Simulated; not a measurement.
# Si on Al (Aluminum) (111), part 2 of 4

The task, for Al (Aluminum): find where and how strongly Si adsorbs.

DFT PBE+D3(BJ), scalar-relativistic, plane waves, PAW. The steps go on from the part before.

### 3 Start: Si, hollow (nearest Al)

File input.yaml:

```yaml
crystal:
  lattice:
    - [2.8162173067, 0.0, 0.0]
    - [-1.4081086533, 2.4389157301, 0.0]
    - [0.0, 0.0, 25.8982954061]
  atoms:
    - { symbol: Al, position: [0.6666666667, 0.3333333333, 0.3282069289] }
    - { symbol: Al, position: [0.3333333333, 0.6666666667, 0.4169939231] }
    - { symbol: Al, position: [0.0, 0.0, 0.5052661701] }
    - { symbol: Al, position: [0.6666666667, 0.3333333333, 0.5952210528] }
    - { symbol: Si, position: [0.0, 0.0, 0.6593179354] }
basis:
  ecutwfc: 420
kpoints:
  mp_grid: { grid: [12, 12, 1] }
hamiltonian:
  xc: pbe
  dispersion: d3bj
scf:
  occupations: { method: gaussian, width: 0.1 }
output:
  forces: true
  eigenvalues: true
relax:
  adjacent_minimum: "off"
  f_tol: 0.03
  max_steps: 70
  constraints: [{ sites: [0, 1] }]
efield:
  axis: 3
  dipole_correction: true
```

On the command line:

```sh
$ dft run input.yaml --threads 1 --pin off --max-ram 2560MiB --backend cpu --events-out ev --progress --plain --runs-dir out
```

Log:

```text
Warning: RAYON_NUM_THREADS=1 ignored (pool sized by the plan → 1); use --threads N
[... 9 set-up lines as earlier in the session ...]
Crystal: 5 atoms, lattice volume = 177.883 Å³
Basis set: ecut = 420 eV, 3507 PW (Γ), exchange–correlation on 40×40×360 points (8 copies of the dense FFT grid, shifted against one another)
Bands: 13, of which v1, the nominal top of the filled ones, is band 8 counted from 1 (7 counted from 0)
[... 2 set-up lines as earlier in the session ...]
k-points: 19 of 144 (time reversal used)
[... 8 set-up lines as earlier in the session ...]
SCF iter   1: F=—  HF=-2785.309368 eV  |F-HF|=—  |Δ(HF+E_count)|=         —  Δρ=3.66e-3  dr2=9.74e-1  ethr=1.77e-3  p=-0.044 e·Å  D=-4.46e-2 V/Å  ΔV_dip=1.15 eV  dr2_dipole=4.65e-1  V_vac-E_F(+/−)=5.11/3.96 eV  ⟨swp⟩=8.9  Hψ=2174  notcnv=0
efield: sawtooth ramp at fractional position 0.9438 (placed from the atoms, in the widest stretch of the axis that holds none; the zero of the levels goes with the place), width 0.1000; the density the first Hamiltonian is built on has a dipole p = -0.044 e·Å; the dipole correction subtracts the counter field D = -4.46e-2 V/Å, which shifts the + side's vacuum level by +1.15 eV against the − side's; the planar-averaged density in the ramp window peaks in size at 2.0e-5 e/Å³
preconditioner: auto → LDOS  [insulator: Δε(μ)=0.129 eV  Ē_g=7.212 eV  σ=0.100 eV  W_gap=0.61  n_scr=14 (ndim 8)  ℏωp=11.1 eV  f_vac=0.487  D(μ)=1.62/eV (n_scr^D=10)  ε∞_Penn≈3.4  β→1.0]
SCF iter   2: F=—  HF=-2785.296730 eV  |F-HF|=—  |Δ(HF+E_count)|=   1.26e-2  Δρ=2.78e-3  dr2=4.48e-1  ethr=1.77e-3  p=-0.010 e·Å  D=-9.77e-3 V/Å  ΔV_dip=0.25 eV  dr2_dipole=2.37e-1  V_vac-E_F(+/−)=4.43/4.18 eV  ⟨swp⟩=1.5  Hψ=424  notcnv=0  defer=11
SCF iter   3: F=—  HF=-2785.282533 eV  |F-HF|=—  |Δ(HF+E_count)|=   1.42e-2  Δρ=2.74e-4  dr2=5.57e-4  ethr=1.77e-3  p=-0.025 e·Å  D=-2.58e-2 V/Å  ΔV_dip=0.67 eV  dr2_dipole=2.84e-4  V_vac-E_F(+/−)=4.77/4.10 eV  ⟨swp⟩=1.3  Hψ=247  notcnv=0  defer=11
SCF iter   4: F=—  HF=-2785.283154 eV  |F-HF|=—  |Δ(HF+E_count)|=   6.21e-4  Δρ=1.74e-4  dr2=7.20e-4  ethr=3.48e-6  p=-0.024 e·Å  D=-2.41e-2 V/Å  ΔV_dip=0.62 eV  dr2_dipole=8.70e-6  V_vac-E_F(+/−)=4.75/4.13 eV  ⟨swp⟩=3.0  Hψ=503  notcnv=0  defer=13
SCF iter   5: F=—  HF=-2785.283098 eV  |F-HF|=—  |Δ(HF+E_count)|=   5.63e-5  Δρ=7.19e-5  dr2=3.44e-5  ethr=3.48e-6  p=-0.024 e·Å  D=-2.42e-2 V/Å  ΔV_dip=0.63 eV  dr2_dipole=2.04e-8  V_vac-E_F(+/−)=4.74/4.12 eV  ⟨swp⟩=1.6  Hψ=275  notcnv=0  defer=13
SCF iter   6: F=—  HF=-2785.283110 eV  |F-HF|=—  |Δ(HF+E_count)|=   1.24e-5  Δρ=4.80e-5  dr2=2.69e-5  ethr=1.41e-7  p=-0.023 e·Å  D=-2.37e-2 V/Å  ΔV_dip=0.61 eV  dr2_dipole=1.91e-6  V_vac-E_F(+/−)=4.73/4.12 eV  ⟨swp⟩=11.5  Hψ=1665  notcnv=0
SCF iter   7: F=-2785.283107 eV  HF=-2785.283108 eV  |F-HF|=6.10e-7  |Δ(HF+E_count)|=   2.75e-6  Δρ=1.02e-5  dr2=8.19e-7  ethr=1.41e-7  p=-0.023 e·Å  D=-2.39e-2 V/Å  ΔV_dip=0.62 eV  dr2_dipole=4.54e-9  V_vac-E_F(+/−)=4.74/4.12 eV  ⟨swp⟩=8.6  Hψ=1421  notcnv=0
SCF 1 converged in 7 iterations: F = -2785.283107 eV  dr2 = 8.19e-7
relax step   1: F+E_penalty+E_count = -2785.28310706 eV  Δ(F+E_penalty+E_count) = +0.000e0 eV  max|allowed force component| = 3.652e0 eV/Å  Δτ_max = 0.0000 Å  (7 SCF iters, dr2 threshold 2.25e-5 eV, accepted)
Initial density: handed on by an earlier stage of this run
Initial wavefunctions: those handed on with the density
SCF iter   1: F=—  HF=-2785.821374 eV  |F-HF|=—  |Δ(HF+E_count)|=         —  Δρ=4.93e-3  dr2=7.73e-1  ethr=3.10e-3  p=-0.023 e·Å  D=-2.39e-2 V/Å  ΔV_dip=0.62 eV  dr2_dipole=2.70e-1  V_vac-E_F(+/−)=4.60/3.98 eV  ⟨swp⟩=4.3  Hψ=1106  notcnv=0  defer=3
efield: sawtooth ramp at fractional position 0.9438 (handed on by an earlier solve), width 0.1000; the density the first Hamiltonian is built on has a dipole p = -0.023 e·Å; the dipole correction subtracts the counter field D = -2.39e-2 V/Å, which shifts the + side's vacuum level by +0.62 eV against the − side's; the planar-averaged density in the ramp window peaks in size at 3.0e-7 e/Å³
preconditioner: auto → LDOS  [metal: Δε(μ)=0.079 eV  Ē_g=7.122 eV  σ=0.100 eV  W_gap=0.39  n_scr=14 (ndim 8)  ℏωp=11.1 eV  f_vac=0.480  D(μ)=2.16/eV (n_scr^D=12)  β→1.0]
SCF iter   2: F=—  HF=-2785.793600 eV  |F-HF|=—  |Δ(HF+E_count)|=   2.78e-2  Δρ=5.01e-3  dr2=2.82e-1  ethr=3.10e-3  p=-0.025 e·Å  D=-2.53e-2 V/Å  ΔV_dip=0.66 eV  dr2_dipole=3.94e-2  V_vac-E_F(+/−)=4.76/4.11 eV  ⟨swp⟩=2.9  Hψ=578  notcnv=0  defer=15
SCF iter   3: F=—  HF=-2785.763654 eV  |F-HF|=—  |Δ(HF+E_count)|=   2.99e-2  Δρ=7.24e-4  dr2=2.54e-2  ethr=1.76e-3  p=-0.021 e·Å  D=-2.16e-2 V/Å  ΔV_dip=0.56 eV  dr2_dipole=1.19e-2  V_vac-E_F(+/−)=4.61/4.05 eV  ⟨swp⟩=2.4  Hψ=370  notcnv=0  defer=15
SCF iter   4: F=—  HF=-2785.762641 eV  |F-HF|=—  |Δ(HF+E_count)|=   1.01e-3  Δρ=1.48e-4  dr2=2.09e-4  ethr=1.59e-4  p=-0.020 e·Å  D=-2.05e-2 V/Å  ΔV_dip=0.53 eV  dr2_dipole=5.82e-5  V_vac-E_F(+/−)=4.61/4.08 eV  ⟨swp⟩=2.0  Hψ=447  notcnv=0  defer=14
SCF iter   5: F=-2785.762525 eV  HF=-2785.762573 eV  |F-HF|=4.74e-5  |Δ(HF+E_count)|=   6.87e-5  Δρ=5.88e-5  dr2=3.51e-5  ethr=6.25e-7  p=-0.020 e·Å  D=-2.04e-2 V/Å  ΔV_dip=0.53 eV  dr2_dipole=2.27e-5  V_vac-E_F(+/−)=4.61/4.08 eV  ⟨swp⟩=9.4  Hψ=1719  notcnv=0
SCF 2 converged in 5 iterations: F = -2785.762525 eV  dr2 = 3.51e-5
relax step   2: F+E_penalty+E_count = -2785.76252525 eV  Δ(F+E_penalty+E_count) = -4.794e-1 eV  max|allowed force component| = 2.011e0 eV/Å  Δτ_max = 0.1490 Å  (5 SCF iters, dr2 threshold 1.00e-4 eV, accepted)
SCF iter   1: F=—  HF=-2786.085411 eV  |F-HF|=—  |Δ(HF+E_count)|=         —  Δρ=4.78e-3  dr2=5.24e-1  ethr=3.10e-3  p=-0.020 e·Å  D=-2.04e-2 V/Å  ΔV_dip=0.53 eV  dr2_dipole=1.25e-1  V_vac-E_F(+/−)=4.55/4.02 eV  ⟨swp⟩=4.8  Hψ=1233  notcnv=0  defer=6
efield: sawtooth ramp at fractional position 0.9438 (handed on by an earlier solve), width 0.1000; the density the first Hamiltonian is built on has a dipole p = -0.020 e·Å; the dipole correction subtracts the counter field D = -2.04e-2 V/Å, which shifts the + side's vacuum level by +0.53 eV against the − side's; the planar-averaged density in the ramp window peaks in size at 5.0e-7 e/Å³
preconditioner: auto → LDOS  [insulator: Δε(μ)=0.147 eV  Ē_g=7.062 eV  σ=0.100 eV  W_gap=0.65  n_scr=14 (ndim 8)  ℏωp=11.1 eV  f_vac=0.471  D(μ)=1.67/eV (n_scr^D=10)  ε∞_Penn≈3.5  β→1.0]
SCF iter   2: F=—  HF=-2786.081733 eV  |F-HF|=—  |Δ(HF+E_count)|=   3.68e-3  Δρ=5.10e-3  dr2=3.44e-1  ethr=3.10e-3  p=-0.024 e·Å  D=-2.49e-2 V/Å  ΔV_dip=0.64 eV  dr2_dipole=2.66e-2  V_vac-E_F(+/−)=4.89/4.25 eV  ⟨swp⟩=3.2  Hψ=586  notcnv=0  defer=15
SCF iter   3: F=—  HF=-2786.037117 eV  |F-HF|=—  |Δ(HF+E_count)|=   4.46e-2  Δρ=5.12e-4  dr2=2.13e-3  ethr=2.15e-3  p=-0.018 e·Å  D=-1.84e-2 V/Å  ΔV_dip=0.48 eV  dr2_dipole=6.07e-4  V_vac-E_F(+/−)=4.60/4.12 eV  ⟨swp⟩=2.6  Hψ=371  notcnv=0  defer=15
SCF iter   4: F=—  HF=-2786.036890 eV  |F-HF|=—  |Δ(HF+E_count)|=   2.28e-4  Δρ=1.95e-4  dr2=1.26e-4  ethr=1.33e-5  p=-0.018 e·Å  D=-1.82e-2 V/Å  ΔV_dip=0.47 eV  dr2_dipole=4.31e-6  V_vac-E_F(+/−)=4.59/4.12 eV  ⟨swp⟩=2.4  Hψ=522  notcnv=0  defer=15
SCF iter   5: F=-2786.036939 eV  HF=-2786.036941 eV  |F-HF|=1.69e-6  |Δ(HF+E_count)|=   5.10e-5  Δρ=2.98e-5  dr2=4.44e-6  ethr=6.25e-7  p=-0.018 e·Å  D=-1.78e-2 V/Å  ΔV_dip=0.46 eV  dr2_dipole=2.93e-7  V_vac-E_F(+/−)=4.58/4.12 eV  ⟨swp⟩=9.7  Hψ=1694  notcnv=0
SCF 3 converged in 5 iterations: F = -2786.036939 eV  dr2 = 4.44e-6
relax step   3: F+E_penalty+E_count = -2786.03693910 eV  Δ(F+E_penalty+E_count) = -2.744e-1 eV  max|allowed force component| = 4.432e-1 eV/Å  Δτ_max = 0.1945 Å  (5 SCF iters, dr2 threshold 1.00e-4 eV, accepted)
iter 1 solved again at ethr=7.57e-4 eV; its pass at ethr=3.10e-3 eV (dr2=1.21e-1 eV) is discarded
SCF iter   1: F=—  HF=-2786.080347 eV  |F-HF|=—  |Δ(HF+E_count)|=         —  Δρ=3.21e-3  dr2=1.16e-1  ethr=7.57e-4  p=-0.018 e·Å  D=-1.78e-2 V/Å  ΔV_dip=0.46 eV  dr2_dipole=7.13e-3  V_vac-E_F(+/−)=4.57/4.11 eV  ⟨swp⟩=1.7  Hψ=1672  notcnv=0  defer=14
efield: sawtooth ramp at fractional position 0.9438 (handed on by an earlier solve), width 0.1000; the density the first Hamiltonian is built on has a dipole p = -0.018 e·Å; the dipole correction subtracts the counter field D = -1.78e-2 V/Å, which shifts the + side's vacuum level by +0.46 eV against the − side's; the planar-averaged density in the ramp window peaks in size at 6.2e-7 e/Å³
preconditioner: auto → LDOS  [insulator: Δε(μ)=0.147 eV  Ē_g=6.999 eV  σ=0.100 eV  W_gap=0.69  n_scr=14 (ndim 8)  ℏωp=11.1 eV  f_vac=0.464  D(μ)=1.55/eV (n_scr^D=10)  ε∞_Penn≈3.5  β→1.0]
SCF iter   2: F=—  HF=-2786.071023 eV  |F-HF|=—  |Δ(HF+E_count)|=   9.32e-3  Δρ=1.18e-3  dr2=2.27e-2  ethr=7.26e-4  p=-0.020 e·Å  D=-2.00e-2 V/Å  ΔV_dip=0.52 eV  dr2_dipole=4.60e-3  V_vac-E_F(+/−)=4.66/4.14 eV  ⟨swp⟩=2.4  Hψ=374  notcnv=0  defer=14
SCF iter   3: F=—  HF=-2786.069906 eV  |F-HF|=—  |Δ(HF+E_count)|=   1.12e-3  Δρ=5.17e-4  dr2=3.82e-3  ethr=1.42e-4  p=-0.017 e·Å  D=-1.77e-2 V/Å  ΔV_dip=0.46 eV  dr2_dipole=8.85e-5  V_vac-E_F(+/−)=4.57/4.12 eV  ⟨swp⟩=2.1  Hψ=333  notcnv=0  defer=14
SCF iter   4: F=—  HF=-2786.069594 eV  |F-HF|=—  |Δ(HF+E_count)|=   3.12e-4  Δρ=1.31e-4  dr2=3.45e-4  ethr=2.39e-5  p=-0.018 e·Å  D=-1.83e-2 V/Å  ΔV_dip=0.48 eV  dr2_dipole=3.73e-5  V_vac-E_F(+/−)=4.59/4.11 eV  ⟨swp⟩=1.9  Hψ=323  notcnv=0  defer=15
SCF iter   5: F=—  HF=-2786.069581 eV  |F-HF|=—  |Δ(HF+E_count)|=   1.27e-5  Δρ=3.05e-5  dr2=1.39e-5  ethr=2.16e-6  p=-0.018 e·Å  D=-1.83e-2 V/Å  ΔV_dip=0.47 eV  dr2_dipole=1.86e-6  V_vac-E_F(+/−)=4.59/4.12 eV  ⟨swp⟩=2.1  Hψ=327  notcnv=0  defer=15
SCF iter   6: F=-2786.069581 eV  HF=-2786.069581 eV  |F-HF|=4.89e-8  |Δ(HF+E_count)|=   3.13e-7  Δρ=8.74e-6  dr2=3.61e-7  ethr=7.67e-8  p=-0.018 e·Å  D=-1.83e-2 V/Å  ΔV_dip=0.47 eV  dr2_dipole=5.96e-8  V_vac-E_F(+/−)=4.59/4.12 eV  ⟨swp⟩=10.7  Hψ=1552  notcnv=0
SCF 4 converged in 6 iterations: F = -2786.069581 eV  dr2 = 3.61e-7
relax step   4: F+E_penalty+E_count = -2786.06958108 eV  Δ(F+E_penalty+E_count) = -3.264e-2 eV  max|allowed force component| = 6.701e-2 eV/Å  Δτ_max = 0.2000 Å  (6 SCF iters, dr2 threshold 1.23e-5 eV, accepted)
SCF iter   1: F=—  HF=-2786.071354 eV  |F-HF|=—  |Δ(HF+E_count)|=         —  Δρ=8.36e-4  dr2=9.23e-3  ethr=4.40e-4  p=-0.018 e·Å  D=-1.83e-2 V/Å  ΔV_dip=0.47 eV  dr2_dipole=3.05e-4  V_vac-E_F(+/−)=4.59/4.12 eV  ⟨swp⟩=2.6  Hψ=812  notcnv=0  defer=15
efield: sawtooth ramp at fractional position 0.9438 (handed on by an earlier solve), width 0.1000; the density the first Hamiltonian is built on has a dipole p = -0.018 e·Å; the dipole correction subtracts the counter field D = -1.83e-2 V/Å, which shifts the + side's vacuum level by +0.47 eV against the − side's; the planar-averaged density in the ramp window peaks in size at 3.4e-7 e/Å³
preconditioner: auto → LDOS  [insulator: Δε(μ)=0.161 eV  Ē_g=6.995 eV  σ=0.100 eV  W_gap=0.74  n_scr=14 (ndim 8)  ℏωp=11.1 eV  f_vac=0.464  D(μ)=1.52/eV (n_scr^D=10)  ε∞_Penn≈3.5  β→1.0]
SCF iter   2: F=—  HF=-2786.070762 eV  |F-HF|=—  |Δ(HF+E_count)|=   5.92e-4  Δρ=3.09e-4  dr2=5.10e-3  ethr=5.77e-5  p=-0.018 e·Å  D=-1.79e-2 V/Å  ΔV_dip=0.46 eV  dr2_dipole=1.98e-3  V_vac-E_F(+/−)=4.59/4.13 eV  ⟨swp⟩=2.5  Hψ=509  notcnv=0  defer=15
SCF iter   3: F=—  HF=-2786.070516 eV  |F-HF|=—  |Δ(HF+E_count)|=   2.46e-4  Δρ=9.99e-5  dr2=2.70e-4  ethr=3.18e-5  p=-0.018 e·Å  D=-1.84e-2 V/Å  ΔV_dip=0.48 eV  dr2_dipole=3.30e-5  V_vac-E_F(+/−)=4.59/4.12 eV  ⟨swp⟩=1.8  Hψ=280  notcnv=0  defer=15
SCF iter   4: F=—  HF=-2786.070500 eV  |F-HF|=—  |Δ(HF+E_count)|=   1.66e-5  Δρ=2.43e-5  dr2=1.95e-5  ethr=1.69e-6  p=-0.018 e·Å  D=-1.82e-2 V/Å  ΔV_dip=0.47 eV  dr2_dipole=2.08e-6  V_vac-E_F(+/−)=4.59/4.12 eV  ⟨swp⟩=1.7  Hψ=304  notcnv=0  defer=15
SCF iter   5: F=—  HF=-2786.070514 eV  |F-HF|=—  |Δ(HF+E_count)|=   1.46e-5  Δρ=7.99e-6  dr2=8.29e-7  ethr=1.22e-7  p=-0.018 e·Å  D=-1.82e-2 V/Å  ΔV_dip=0.47 eV  dr2_dipole=2.55e-8  V_vac-E_F(+/−)=4.59/4.12 eV  ⟨swp⟩=1.7  Hψ=321  notcnv=0  defer=15
SCF iter   6: F=—  HF=-2786.070514 eV  |F-HF|=—  |Δ(HF+E_count)|=   4.68e-8  Δρ=3.12e-6  dr2=1.13e-7  ethr=6.25e-10  p=-0.018 e·Å  D=-1.82e-2 V/Å  ΔV_dip=0.47 eV  dr2_dipole=1.96e-9  V_vac-E_F(+/−)=4.59/4.12 eV  ⟨swp⟩=10.9  Hψ=1685  notcnv=0
iter 7 did not close the SCF: its close was put off until two iterations running show no level that it waits for move by more than its bar (scf_convergence_deferred on its scf_iter line)
SCF iter   7: F=-2786.070514 eV  HF=-2786.070514 eV  |F-HF|=5.56e-9  |Δ(HF+E_count)|=   1.28e-9  Δρ=9.76e-7  dr2=1.02e-8  ethr=6.25e-10  p=-0.018 e·Å  D=-1.82e-2 V/Å  ΔV_dip=0.47 eV  dr2_dipole=6.52e-10  V_vac-E_F(+/−)=4.59/4.12 eV  ⟨swp⟩=5.8  Hψ=961  notcnv=0
SCF iter   8: F=-2786.070514 eV  HF=-2786.070514 eV  |F-HF|=1.19e-9  |Δ(HF+E_count)|=   1.34e-9  Δρ=4.10e-7  dr2=2.15e-9  ethr=6.34e-11  p=-0.018 e·Å  D=-1.82e-2 V/Å  ΔV_dip=0.47 eV  dr2_dipole=1.94e-10  V_vac-E_F(+/−)=4.59/4.12 eV  ⟨swp⟩=2.8  Hψ=819  notcnv=0
SCF 5 converged in 8 iterations: F = -2786.070514 eV  dr2 = 2.15e-9
relax step   5: F+E_penalty+E_count = -2786.07051440 eV  Δ(F+E_penalty+E_count) = -9.333e-4 eV  max|allowed force component| = 5.175e-3 eV/Å  Δτ_max = 0.0381 Å  (8 SCF iters, accepted)
SCF converged after 8 iterations
Free energy (F): -2786.070514 eV
Harris-Foulkes:  -2786.070514 eV  (|F-HF|=1.19e-9)
Internal energy: -2786.062406 eV  (E = F + TS)
E sigma→0 (E₀):  -2786.066460 eV
Entropy (-TS):   -0.008109 eV (-1.622 meV/atom)
Fermi energy:    1.439752 eV
Dipole field:    D = -0.018192 V/Å  (p = -0.017884 e·Å, saw-weighted, corrected)
Work function:   Φ+ = 4.5870 eV   Φ− = 4.1158 eV
Levels:          The Fermi level and band energies are counted from a zero that moves with the ramp; work functions are not
--- Per-component energies (eV) ---
  E_band       = -49.366242
  E_kinetic    = 129.597860
  E_local      = -4340.369687  (includes V_loc(G=0)·N_el)
  E_nonlocal   = 67.414056
  E_hartree    = 2135.924946
  E_xc         = -213.447392
  E_vxc        = -161.530747  (∫ρ·V_xc dr)
  E_paw        = -2381.475507  (= ΣΔE_a)
  E_vpaw       = -16.503805  (= ΣTr[D̂ρ^β])
  E_aug_tail   = -0.000001  (compensation charges beyond the density's cutoff)
  E_efield     = 0.000163  (sawtooth field / dipole correction)
  E_vefield    = 0.176016  (∫n·V_field dr)
  E_ewald      = 1817.731011
  E_disp       = -1.437855  (pairwise vdW)
  E_smearing   = -0.008109  (= −TS)
  E_closure    = -0.000000  (closes the sum)
  Σ components = -2786.070514   (vs F -2786.070514, Δ=0.00e0)
--- Forces (eV/Å), atoms counted from 1 ---
  atom   1  Al     0.00000000    -0.00000000    -0.11133230
  atom   2  Al    -0.00000000     0.00000000     0.12027036
  atom   3  Al    -0.00000000     0.00000000    -0.00517458
  atom   4  Al     0.00000000     0.00000000    -0.00391336
  atom   5  Si    -0.00000000    -0.00000000     0.00015627
  max |Σ_I F_I| component: 6.39e-6 eV/Å
--- Band table (eV; the first three rows and the last of 19) ---
  k-point 0: bands = ["-10.5743", "-9.4265", "-8.2781", "-6.6315", "-4.6277", "-2.5408", "-0.0240", "2.5730", "4.6112", "5.5775", "5.9060", "7.1859", "7.3668"]
  k-point 1: bands = ["-10.4049", "-9.2547", "-8.1077", "-6.4625", "-4.4599", "-2.3805", "0.1356", "2.7291", "4.7725", "5.7440", "6.0749", "7.3396", "7.5176"]
  k-point 2: bands = ["-9.8978", "-8.7406", "-7.5977", "-5.9570", "-3.9589", "-1.9006", "0.6091", "3.1793", "5.1863", "5.6095", "6.2452", "6.5544", "7.1036"]
  k-point 18: bands = ["-3.3827", "-2.3034", "-2.0993", "-1.5268", "-1.4256", "-1.3142", "-0.5190", "-0.3750", "-0.3545", "0.8437", "1.2105", "2.1951", "2.7260"]
--- Relaxed structure (5 steps of the walk, 5 accepted, 0 SCFs on fresh bases) ---
  F+E_penalty+E_count = -2786.07051440 eV   max|allowed force component| = 5.175e-3 eV/Å
  atoms:
    - { symbol: Al, position: [0.6666666666666667, 0.33333333333333337, 0.32820692890000003] }
    - { symbol: Al, position: [0.3333333333333333, 0.6666666666666669, 0.4169939231000001] }
    - { symbol: Al, position: [-2.3170672105315554e-17, -1.3774802151538096e-17, 0.506776742612322] }
    - { symbol: Al, position: [0.6666666666666667, 0.33333333333333337, 0.5968184706942238] }
    - { symbol: Si, position: [-1.6075112759211228e-17, 4.1631654092250626e-19, 0.6816778638896108] }
```

Run time: 26 s. Hardware: 1 thread of Intel Xeon Platinum 8488C (Sapphire Rapids), shared host; peak memory 0.43 GiB.

The steps of the relaxation:

| step | energy from step 1 (eV/cell) | largest force component (eV/Å) |
| --- | --- | --- |
| 1 | 0.0000 | 3.6524 |
| 2 | -0.4794 | 2.0113 |
| 3 | -0.7538 | 0.4432 |
| 4 | -0.7865 | 0.0670 |
| 5 | -0.7874 | 0.0052 |

Step 1 is the start.

From the log: work function 4.59 eV (top face), 4.12 eV (bottom face); dipole along +c -0.018 e·Å per cell.

Plane-averaged electrostatic potential energy of an electron across the slab, counted from the Fermi level:

z (Å), V (eV) and a bar:
```
     2.59       4.12 #############################
     2.88       4.12 #############################
     3.45       4.12 #############################
     3.74       4.12 #############################
     4.32       4.11 #############################
     4.60       4.11 #############################
     5.18       4.10 #############################
     5.47       4.09 #############################
     6.04       4.00 #############################
     6.33       3.87 #############################
     6.91       3.09 ############################
     7.19       2.04 ##########################
     7.77      -3.68 ##################
     8.06      -6.69 #############
     8.63      -7.50 ############
     8.92      -6.83 #############
     9.50      -1.20 ######################
     9.78      -1.08 ######################
    10.36      -6.77 #############
    10.65      -7.58 ############
    11.22      -6.87 #############
    11.51      -4.14 #################
    12.09      -0.90 ######################
    12.37      -3.65 ##################
    12.95      -7.52 ############
    13.24      -7.56 ############
    13.81      -4.41 #################
    14.10      -1.22 ######################
    14.68      -3.27 ###################
    14.96      -6.49 ##############
    15.54      -7.77 ############
    15.83      -7.25 #############
    16.40      -1.78 #####################
    16.69      -1.55 #####################
    17.27     -11.72 ######
    17.55     -15.92 
    18.13      -9.39 ##########
    18.42      -2.64 ###################
    18.99       2.98 ############################
    19.28       3.85 #############################
    19.86       4.44 ##############################
    20.14       4.52 ##############################
    20.72       4.57 ##############################
    21.01       4.58 ##############################
    21.58       4.59 ##############################
    21.87       4.59 ##############################
    22.45       4.59 ##############################
    22.73       4.59 ##############################
    23.31       4.59 ##############################
    23.60       4.59 ##############################
```

[end of part 2 of 4]
